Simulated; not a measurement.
# WS2: a relaxation, part 3 of 3

Aim: relax the cell and atoms of WS2.

DFT PBEsol+D3(BJ), scalar-relativistic, plane waves, PAW.

**4. The relaxation**

The COD entry's cell or inner coordinates are ideal or old and differ from later refinements, so a difference from it is no clean test against experiment.

input.yaml reads:

```yaml
crystal:
  lattice:
    - [3.1136819468, 0.0, 0.0]
    - [-1.5568409734, 2.6965276652, 0.0]
    - [0.0, 0.0, 11.7674989656]
  atoms:
    - { symbol: W, position: [0.3333333333, 0.6666666667, 0.25] }
    - { symbol: W, position: [0.6666666667, 0.3333333333, 0.75] }
    - { symbol: S, position: [0.3333333333, 0.6666666667, 0.6163541149] }
    - { symbol: S, position: [0.6666666667, 0.3333333333, 0.1163541149] }
    - { symbol: S, position: [0.3333333333, 0.6666666667, 0.8836458851] }
    - { symbol: S, position: [0.6666666667, 0.3333333333, 0.3836458851] }
basis:
  ecutwfc: 420
kpoints:
  mp_grid: { grid: [12, 12, 4] }
hamiltonian:
  xc: pbesol
  dispersion: d3bj
scf:
  occupations: { method: gaussian, width: 0.02 }
output:
  forces: true
  stress: true
  eigenvalues: true
relax:
  adjacent_minimum: "off"
  f_tol: 0.005
  max_steps: 80
  cell: { stress_tol: 0.05 }
```

Started as:

```sh
dft run input.yaml --threads 1 --pin off --max-ram 2560MiB --backend cpu --events-out ev --progress --plain --runs-dir out
```

Log:

```text
Warning: RAYON_NUM_THREADS=1 ignored (pool sized by the plan → 1); use --threads N
Engine: dft, x86_64-unknown-linux-gnu
Pseudopotentials: kind: paw
Pseudopotential: W, paw, valence charge 14, recommended cutoff 420 eV (normal), W.paw
Pseudopotential: S, paw, valence charge 6, recommended cutoff 420 eV (normal), S.paw
Functional definition: PBEsol
  exchange = pbesol_x
  correlation = pbesol_c
Crystal: 6 atoms, lattice volume = 98.801 Å³
Basis set: ecut = 420 eV, 1899 PW (Γ), exchange–correlation on 48×48×160 points (8 copies of the dense FFT grid, shifted against one another)
Bands: 32, of which v1, the nominal top of the filled ones, is band 26 counted from 1 (25 counted from 0)
Symmetry: 24 space group operations
Space group: P63/mmc (ITA 194), of the structure as read, at distance tolerance 4.6e-5 Å
k-points: 57 of 576
Non-local potential: W, projectors of the file, l = 0: 3, l = 1: 2, l = 2: 2, l = 3: 1
Non-local potential: S, projectors of the file, l = 0: 2, l = 1: 2, l = 2: 2
PAW form: soft (Blöchl's): semilocal exchange-correlation on the pseudo side does not see the compensation charge
PAW frozen core: W, regenerated for the run's functional, and the local potential with it (the file was generated under x = pbe(κ = 0.804, μ = 0.2195149727645171), c = pbe(β = 0.06672455060314922))
PAW frozen core: S, regenerated for the run's functional, and the local potential with it (the file was generated under x = pbe(κ = 0.804, μ = 0.2195149727645171), c = pbe(β = 0.06672455060314922))
PAW one-centre angular grid: W, 590 points (default); XC on 64 Gauss nodes
PAW one-centre angular grid: S, 110 points (default); XC on 64 Gauss nodes
Initial density: superposition of atomic densities (neutral atoms: chi_scale 0, normalization atom), corrected by the library's trained network
Initial wavefunctions: pseudopotential atomic-orbital guess
Functional: x = pbesol(κ = 0.804, μ = 0.12345679012345678), c = pbesol(β = 0.046)
SCF iter   1: F=—  HF=-24060.561830 eV  |F-HF|=—  |Δ(HF+E_count)|=         —  Δρ=7.91e-3  dr2=7.13e-2  ethr=1.77e-3  ⟨swp⟩=6.6  Hψ=8695  notcnv=0
preconditioner: auto → Resta (q_TF=auto, 2.451 Å⁻¹)  ε∞=7.8  [insulator: Δε(μ)=0.652 eV  Ē_g=8.589 eV  σ=0.020 eV  W_gap=1.00  n_scr=26 (ndim 8)  ℏωp=22.4 eV  f_vac=0.004  D(μ)=0.00/eV (n_scr^D=0)  ε∞_Penn≈7.8]
SCF iter   2: F=—  HF=-24060.554129 eV  |F-HF|=—  |Δ(HF+E_count)|=   7.70e-3  Δρ=3.41e-3  dr2=7.70e-3  ethr=1.37e-4  ⟨swp⟩=3.0  Hψ=3347  notcnv=0  defer=81
SCF iter   3: F=—  HF=-24060.555447 eV  |F-HF|=—  |Δ(HF+E_count)|=   1.32e-3  Δρ=1.85e-3  dr2=2.42e-3  ethr=1.48e-5  ⟨swp⟩=1.4  Hψ=1801  notcnv=0  defer=81
SCF iter   4: F=—  HF=-24060.555957 eV  |F-HF|=—  |Δ(HF+E_count)|=   5.10e-4  Δρ=2.16e-4  dr2=5.52e-5  ethr=4.65e-6  ⟨swp⟩=2.0  Hψ=2836  notcnv=0  defer=81
SCF iter   5: F=—  HF=-24060.555918 eV  |F-HF|=—  |Δ(HF+E_count)|=   3.89e-5  Δρ=4.65e-5  dr2=3.57e-6  ethr=1.06e-7  ⟨swp⟩=2.0  Hψ=2685  notcnv=0  defer=81
SCF iter   6: F=—  HF=-24060.555919 eV  |F-HF|=—  |Δ(HF+E_count)|=   3.23e-7  Δρ=1.24e-5  dr2=1.60e-7  ethr=6.86e-9  ⟨swp⟩=2.0  Hψ=2522  notcnv=0  defer=81
SCF iter   7: F=-24060.555919 eV  HF=-24060.555919 eV  |F-HF|=8.17e-9  |Δ(HF+E_count)|=   1.48e-7  Δρ=2.69e-6  dr2=7.84e-9  ethr=1.92e-10  ⟨swp⟩=9.2  Hψ=7783  notcnv=0
SCF 1 converged in 7 iterations: F = -24060.555919 eV  dr2 = 7.84e-9
relax step   1: F+E_penalty+E_count = -24060.55591883 eV  Δ(F+E_penalty+E_count) = +0.000e0 eV  max|allowed force component| = 4.882e-3 eV/Å  Δτ_max = 0.0000 Å  P = +0.071 GPa  Ω = 98.801 Å³  (7 SCF iters, dr2 threshold 1.00e-7 eV, accepted)
Crystal: 6 atoms, lattice volume = 99.094 Å³
Basis set: ecut = 420 eV, 1923 PW (Γ), exchange–correlation on 48×48×160 points (8 copies of the dense FFT grid, shifted against one another)
Initial density: handed on by an earlier stage of this run
Initial wavefunctions: those handed on with the density
iter 1 solved again at ethr=3.65e-7 eV; its pass at ethr=3.10e-3 eV (dr2=1.90e-4 eV) is discarded
SCF iter   1: F=—  HF=-24060.555897 eV  |F-HF|=—  |Δ(HF+E_count)|=         —  Δρ=2.82e-4  dr2=1.77e-4  ethr=3.65e-7  ⟨swp⟩=2.2  Hψ=9296  notcnv=0
preconditioner: auto → Resta (q_TF=auto, 2.450 Å⁻¹)  ε∞=7.7  [insulator: Δε(μ)=0.665 eV  Ē_g=8.632 eV  σ=0.020 eV  W_gap=1.00  n_scr=26 (ndim 8)  ℏωp=22.4 eV  f_vac=0.003  D(μ)=0.00/eV (n_scr^D=0)  ε∞_Penn≈7.7]
SCF iter   2: F=—  HF=-24060.555869 eV  |F-HF|=—  |Δ(HF+E_count)|=   2.80e-5  Δρ=1.60e-4  dr2=3.34e-5  ethr=3.40e-7  ⟨swp⟩=2.3  Hψ=2383  notcnv=0
SCF iter   3: F=—  HF=-24060.555781 eV  |F-HF|=—  |Δ(HF+E_count)|=   8.81e-5  Δρ=4.99e-5  dr2=8.22e-6  ethr=6.42e-8  ⟨swp⟩=2.0  Hψ=2545  notcnv=0
SCF iter   4: F=—  HF=-24060.555775 eV  |F-HF|=—  |Δ(HF+E_count)|=   6.24e-6  Δρ=1.92e-5  dr2=5.04e-7  ethr=1.58e-8  ⟨swp⟩=2.0  Hψ=2392  notcnv=0
SCF iter   5: F=-24060.555775 eV  HF=-24060.555775 eV  |F-HF|=1.01e-8  |Δ(HF+E_count)|=   9.26e-8  Δρ=4.55e-6  dr2=1.86e-8  ethr=4.96e-11  ⟨swp⟩=4.0  Hψ=8102  notcnv=0
SCF 2 converged in 5 iterations: F = -24060.555775 eV  dr2 = 1.86e-8
relax step   2: F+E_penalty+E_count = -24060.55577464 eV  Δ(F+E_penalty+E_count) = +1.442e-4 eV  max|allowed force component| = 1.590e-2 eV/Å  Δτ_max = 0.0034 Å  P = -0.089 GPa  Ω = 99.094 Å³  energy of the carried Pulay correction = -5.266e-5 eV  (5 SCF iters, dr2 threshold 2.58e-8 eV, rejected (line search))
Crystal: 6 atoms, lattice volume = 98.908 Å³
iter 1 solved again at ethr=1.48e-7 eV; its pass at ethr=3.10e-3 eV (dr2=7.69e-5 eV) is discarded
SCF iter   1: F=—  HF=-24060.556020 eV  |F-HF|=—  |Δ(HF+E_count)|=         —  Δρ=1.86e-4  dr2=7.22e-5  ethr=1.48e-7  ⟨swp⟩=2.1  Hψ=9317  notcnv=0
preconditioner: auto → Resta (q_TF=auto, 2.451 Å⁻¹)  ε∞=7.7  [insulator: Δε(μ)=0.657 eV  Ē_g=8.635 eV  σ=0.020 eV  W_gap=1.00  n_scr=26 (ndim 8)  ℏωp=22.4 eV  f_vac=0.002  D(μ)=0.00/eV (n_scr^D=0)  ε∞_Penn≈7.7]
SCF iter   2: F=—  HF=-24060.555942 eV  |F-HF|=—  |Δ(HF+E_count)|=   7.80e-5  Δρ=1.05e-4  dr2=1.38e-5  ethr=1.39e-7  ⟨swp⟩=2.2  Hψ=2342  notcnv=0
SCF iter   3: F=—  HF=-24060.555935 eV  |F-HF|=—  |Δ(HF+E_count)|=   7.35e-6  Δρ=3.19e-5  dr2=3.35e-6  ethr=2.65e-8  ⟨swp⟩=2.0  Hψ=2550  notcnv=0
SCF iter   4: F=—  HF=-24060.555933 eV  |F-HF|=—  |Δ(HF+E_count)|=   1.50e-6  Δρ=1.20e-5  dr2=1.96e-7  ethr=6.44e-9  ⟨swp⟩=2.0  Hψ=2397  notcnv=0
SCF iter   5: F=—  HF=-24060.555933 eV  |F-HF|=—  |Δ(HF+E_count)|=   2.04e-8  Δρ=2.97e-6  dr2=8.09e-9  ethr=3.77e-10  ⟨swp⟩=2.0  Hψ=2836  notcnv=0
SCF iter   6: F=—  HF=-24060.555933 eV  |F-HF|=—  |Δ(HF+E_count)|=   6.13e-9  Δρ=5.37e-7  dr2=3.85e-10  ethr=1.56e-11  ⟨swp⟩=2.0  Hψ=2720  notcnv=0
SCF iter   7: F=-24060.555933 eV  HF=-24060.555933 eV  |F-HF|=2.55e-11  |Δ(HF+E_count)|=  3.27e-10  Δρ=8.43e-8  dr2=9.41e-12  ethr=1.00e-12  ⟨swp⟩=5.1  Hψ=7031  notcnv=0
SCF 3 converged in 7 iterations: F = -24060.555933 eV  dr2 = 9.41e-12
relax step   3: F+E_penalty+E_count = -24060.55593322 eV  Δ(F+E_penalty+E_count) = -1.438e-5 eV  max|allowed force component| = 4.001e-4 eV/Å  Δτ_max = 0.0012 Å  P = +0.003 GPa  Ω = 98.908 Å³  energy of the carried Pulay correction = -1.917e-5 eV  (7 SCF iters, accepted)
Initial wavefunctions: pseudopotential atomic-orbital guess (no wavefunctions were taken with the density)
iter 1 solved again at ethr=2.32e-7 eV; its pass at ethr=3.10e-3 eV (dr2=1.21e-4 eV) is discarded
SCF iter   1: F=—  HF=-24060.556021 eV  |F-HF|=—  |Δ(HF+E_count)|=         —  Δρ=1.46e-5  dr2=5.06e-9  ethr=2.32e-7  ⟨swp⟩=3.0  Hψ=13392  notcnv=0
eigensolver tolerance schedule: the retry pair's looser diagonalisation over-reported the residual by 23823.20 of it (diagonalisation noise at an unbounded share of the residual, at the tolerance the schedule requests for it); recorded, not acted on — ethr = c·dr2/N_el stays at c = 1.0e-1
preconditioner: auto → Resta (q_TF=auto, 2.451 Å⁻¹)  ε∞=7.7  [insulator: Δε(μ)=0.658 eV  Ē_g=8.635 eV  σ=0.020 eV  W_gap=1.00  n_scr=26 (ndim 8)  ℏωp=22.4 eV  f_vac=0.002  D(μ)=0.00/eV (n_scr^D=0)  ε∞_Penn≈7.7]
SCF iter   2: F=—  HF=-24060.555953 eV  |F-HF|=—  |Δ(HF+E_count)|=   6.86e-5  Δρ=7.39e-6  dr2=1.35e-9  ethr=9.74e-12  ⟨swp⟩=4.0  Hψ=5069  notcnv=0
SCF iter   3: F=—  HF=-24060.555953 eV  |F-HF|=—  |Δ(HF+E_count)|=   1.72e-7  Δρ=1.06e-6  dr2=1.44e-10  ethr=2.59e-12  ⟨swp⟩=2.7  Hψ=2859  notcnv=0
SCF iter   4: F=-24060.555953 eV  HF=-24060.555953 eV  |F-HF|=7.28e-12  |Δ(HF+E_count)|=   3.43e-9  Δρ=1.22e-7  dr2=1.09e-11  ethr=1.00e-12  ⟨swp⟩=5.2  Hψ=6688  notcnv=0
SCF 4 converged in 4 iterations: F = -24060.555953 eV  dr2 = 1.09e-11
relax step   4: F+E_penalty+E_count = -24060.55595290 eV  Δ(F+E_penalty+E_count) = -1.968e-5 eV  max|allowed force component| = 3.942e-4 eV/Å  Δτ_max = 0.0000 Å  P = +0.003 GPa  Ω = 98.908 Å³  stress off target by 4.57e-3 GPa  SCF on the basis re-selected at this cell (its energy is not comparable with the rows above)  (4 SCF iters)
basis re-selected at this cell: Δ(F+E_penalty+E_count) = -1.968e-5 eV, ΔP = +0.000 GPa vs the last step (what re-selecting the basis moved, of the pressure what is left beyond the Pulay correction that the steps carried, after the strain that the cell walked since its last selection, with what the two solves' SCF thresholds leave and, on support functions, any second-order correction that the steps lacked; it is no measure of the basis error at this ecutwfc). This SCF's stress stands 4.57e-3 GPa from its target on what of the cell is left free (relax.cell.stress_tol is 5.00e-2 GPa) and its largest allowed force component is 3.94e-4 eV/Å (relax.f_tol is 5.00e-3 eV/Å): within both
SCF converged after 4 iterations
Free energy (F): -24060.555953 eV
Harris-Foulkes:  -24060.555953 eV  (|F-HF|=7.28e-12)
Internal energy: -24060.555953 eV  (E = F + TS)
E sigma→0 (E₀):  -24060.555953 eV
Fermi energy:    13.377246 eV
--- Per-component energies (eV) ---
  E_band       = -314.299933
  E_kinetic    = 1338.594229
  E_local      = -3121.979663  (includes V_loc(G=0)·N_el)
  E_nonlocal   = 120.986901
  E_hartree    = 1228.073133
  E_xc         = -919.651143
  E_vxc        = -832.967897  (∫ρ·V_xc dr)
  E_paw        = -19209.286194  (= ΣΔE_a)
  E_vpaw       = -275.079451  (= ΣTr[D̂ρ^β])
  E_aug_tail   = -0.000134  (compensation charges beyond the density's cutoff)
  E_ewald      = -3495.486238
  E_disp       = -2.498224  (pairwise vdW)
  E_core_change = 0.691382  (= ΣΔE_core)
  E_smearing   = -0.000000  (= −TS)
  E_closure    = 0.000000  (closes the sum)
  Σ components = -24060.555953   (vs F -24060.555953, Δ=0.00e0)
--- Forces (eV/Å), atoms counted from 1 ---
  atom   1  W      0.00000000     0.00000000    -0.00000000
  atom   2  W      0.00000000    -0.00000000     0.00000000
  atom   3  S     -0.00000000     0.00000000    -0.00039416
  atom   4  S      0.00000000    -0.00000000    -0.00039416
  atom   5  S      0.00000000     0.00000000     0.00039416
  atom   6  S      0.00000000    -0.00000000     0.00039416
  max |Σ_I F_I| component: 9.25e-18 eV/Å
--- Stress (GPa, compression-positive) ---
        0.001889       0.000000       0.000000
        0.000000       0.001889       0.000000
        0.000000       0.000000       0.004566
  P = ⅓ Tr σ = 0.0028 GPa (0.028 kbar)
--- Band table (eV; the first three rows and the last of 57) ---
  k-point 0: bands = ["-61.5509", "-61.5509", "-25.8936", "-25.8936", "-25.6617", "-25.6617", "-25.6616", "-25.6616", "-3.0365", "-2.6222", "-1.5232", "-0.7545", "4.7806", "6.3329", "8.6181", "9.3908", "9.3908", "9.4163", "9.4163", "10.6617", "10.6617", "10.7633", "10.7633", "11.4493", "11.7874", "13.0488", "15.2508", "15.2508", "15.2688", "15.2688", "15.2838", "15.2838"]
  k-point 1: bands = ["-61.5509", "-61.5509", "-25.8936", "-25.8936", "-25.6616", "-25.6616", "-25.6616", "-25.6616", "-2.9919", "-2.7085", "-1.3903", "-0.8570", "4.9573", "6.0086", "9.0236", "9.3943", "9.3943", "9.4123", "9.4123", "10.6765", "10.6765", "10.7483", "10.7483", "10.7631", "12.3013", "12.9760", "15.2343", "15.2343", "15.2596", "15.2596", "15.3476", "15.3476"]
  k-point 2: bands = ["-61.5509", "-61.5509", "-25.8936", "-25.8936", "-25.6616", "-25.6616", "-25.6616", "-25.6616", "-2.8684", "-2.8684", "-1.1110", "-1.1110", "5.4244", "5.4244", "9.4031", "9.4031", "9.4031", "9.4031", "9.8582", "9.8582", "10.7123", "10.7123", "10.7123", "10.7123", "12.7385", "12.7385", "15.2410", "15.2410", "15.2410", "15.2410", "15.4561", "15.4561"]
  k-point 56: bands = ["-61.5248", "-61.5248", "-25.9776", "-25.9776", "-25.9362", "-25.9362", "-25.8031", "-25.8031", "-0.0790", "-0.0790", "-0.0723", "-0.0723", "6.1354", "6.1354", "6.5635", "6.5635", "7.5274", "7.5274", "7.8409", "7.8409", "9.1883", "9.1883", "9.6886", "9.6886", "12.1802", "12.1802", "14.3102", "14.3102", "15.3148", "15.3148", "16.3896", "16.3896"]
--- Relaxed structure (3 steps of the walk, 2 accepted, 1 SCFs on fresh bases) ---
  F+E_penalty+E_count = -24060.55595290 eV   max|allowed force component| = 3.942e-4 eV/Å   (the final SCF, on the basis selected at the relaxed cell)
  cell:  # Å, volume = 98.9077 Å³
    - [3.1147273970907015, 0.0, -2.594320519506348e-34]
    - [-1.5573636985453507, 2.6974330517439276, 1.297160259753174e-34]
    - [-1.6341138107834062e-33, 0.0, 11.772246670352601]
  atoms:
    - { symbol: W, position: [0.33333333333333337, 0.6666666666666667, 0.24999999999999997] }
    - { symbol: W, position: [0.6666666666666666, 0.33333333333333337, 0.7499999999999999] }
    - { symbol: S, position: [0.33333333333333337, 0.6666666666666667, 0.6164531911759692] }
    - { symbol: S, position: [0.6666666666666666, 0.33333333333333337, 0.11645319117596926] }
    - { symbol: S, position: [0.33333333333333337, 0.6666666666666667, 0.8835468088240306] }
    - { symbol: S, position: [0.6666666666666666, 0.33333333333333337, 0.38354680882403064] }
```

Wall time 37 s (1 thread of Intel Xeon Platinum 8259CL at 2.50GHz (Skylake/Cascade Lake), shared host); peak memory 0.52 GiB.

Step by step:

```
step  E - E(step 1) (eV/cell)  largest force component (eV/Å)  pressure (GPa)  volume (Å³)
   1                   0.0000                          0.0049            0.07        98.80
   2                   0.0001                          0.0159           -0.09        99.09
   3                   0.0000                          0.0004            0.00        98.91
   4                   0.0000                          0.0004            0.00        98.91
```

Step 1 is the start. Step 4 repeats the geometry before it on a plane-wave basis chosen anew for that cell, so its energy need not be comparable with the rows above. Step 2 was tried and not accepted.

|  | before | after | change |
| --- | --- | --- | --- |
| a (Å) | 3.114 | 3.115 | 0.0 % |
| b (Å) | 3.114 | 3.115 | 0.0 % |
| c (Å) | 11.767 | 11.772 | 0.0 % |
| volume (Å³/atom) | 16.47 | 16.48 | +0.1 % |
| shortest distance (Å) | 2.389 | 2.389 | 0.0 % |
| space group (0.01 Å) | P6_3/mmc | P6_3/mmc | same |

Forces and stress were held to the start's 24 operations: a distortion of lower symmetry was not tested.

**5. Results**

The summary covers parts 1 to 3. Changes of volume or cell count from the first structure of part 1.

```
            quantity                                                                        value
        relaxed cell  a = 3.115 Å, b = 3.115 Å, c = 11.772 Å, α = 90.00°, β = 90.00°, γ = 120.00°
space group (0.01 Å)                                                           P6_3/mmc (No. 194)
              volume                                                                16.48 Å³/atom
     gap on the mesh                                                                      0.66 eV
```

**Reading.** The relaxed volume is 9.6 % smaller than at the start. The shape changed too: the edges of the input's cell moved by -2.1, -2.1, -5.8 %. Against the measured lattice constant a of WS2, 3.1532 Å (quoted in “Random anion distribution in MSxSe2−x (M = Mo, W) crystals and nanosheets”, 2018, pmc:9078701), the calculated 3.115 Å is off by -1.2 %. Against the measured lattice constant c of WS2, 12.323 Å (quoted in “Random anion distribution in MSxSe2−x (M = Mo, W) crystals and nanosheets”, 2018, pmc:9078701), the calculated 11.772 Å is off by -4.5 %. 2 values of this kind are on record (12.32 to 12.323 Å); this one was drawn at random among those near their median, those with a stated uncertainty first. That is the cell relaxed with PBEsol+D3(BJ), without thermal expansion or zero-point motion. Spin-orbit coupling is left out, which matters for the bands of W.

The gaps are Kohn-Sham values of a semilocal functional, not quasiparticle or optical gaps. Such gaps usually fall short of the measured ones.
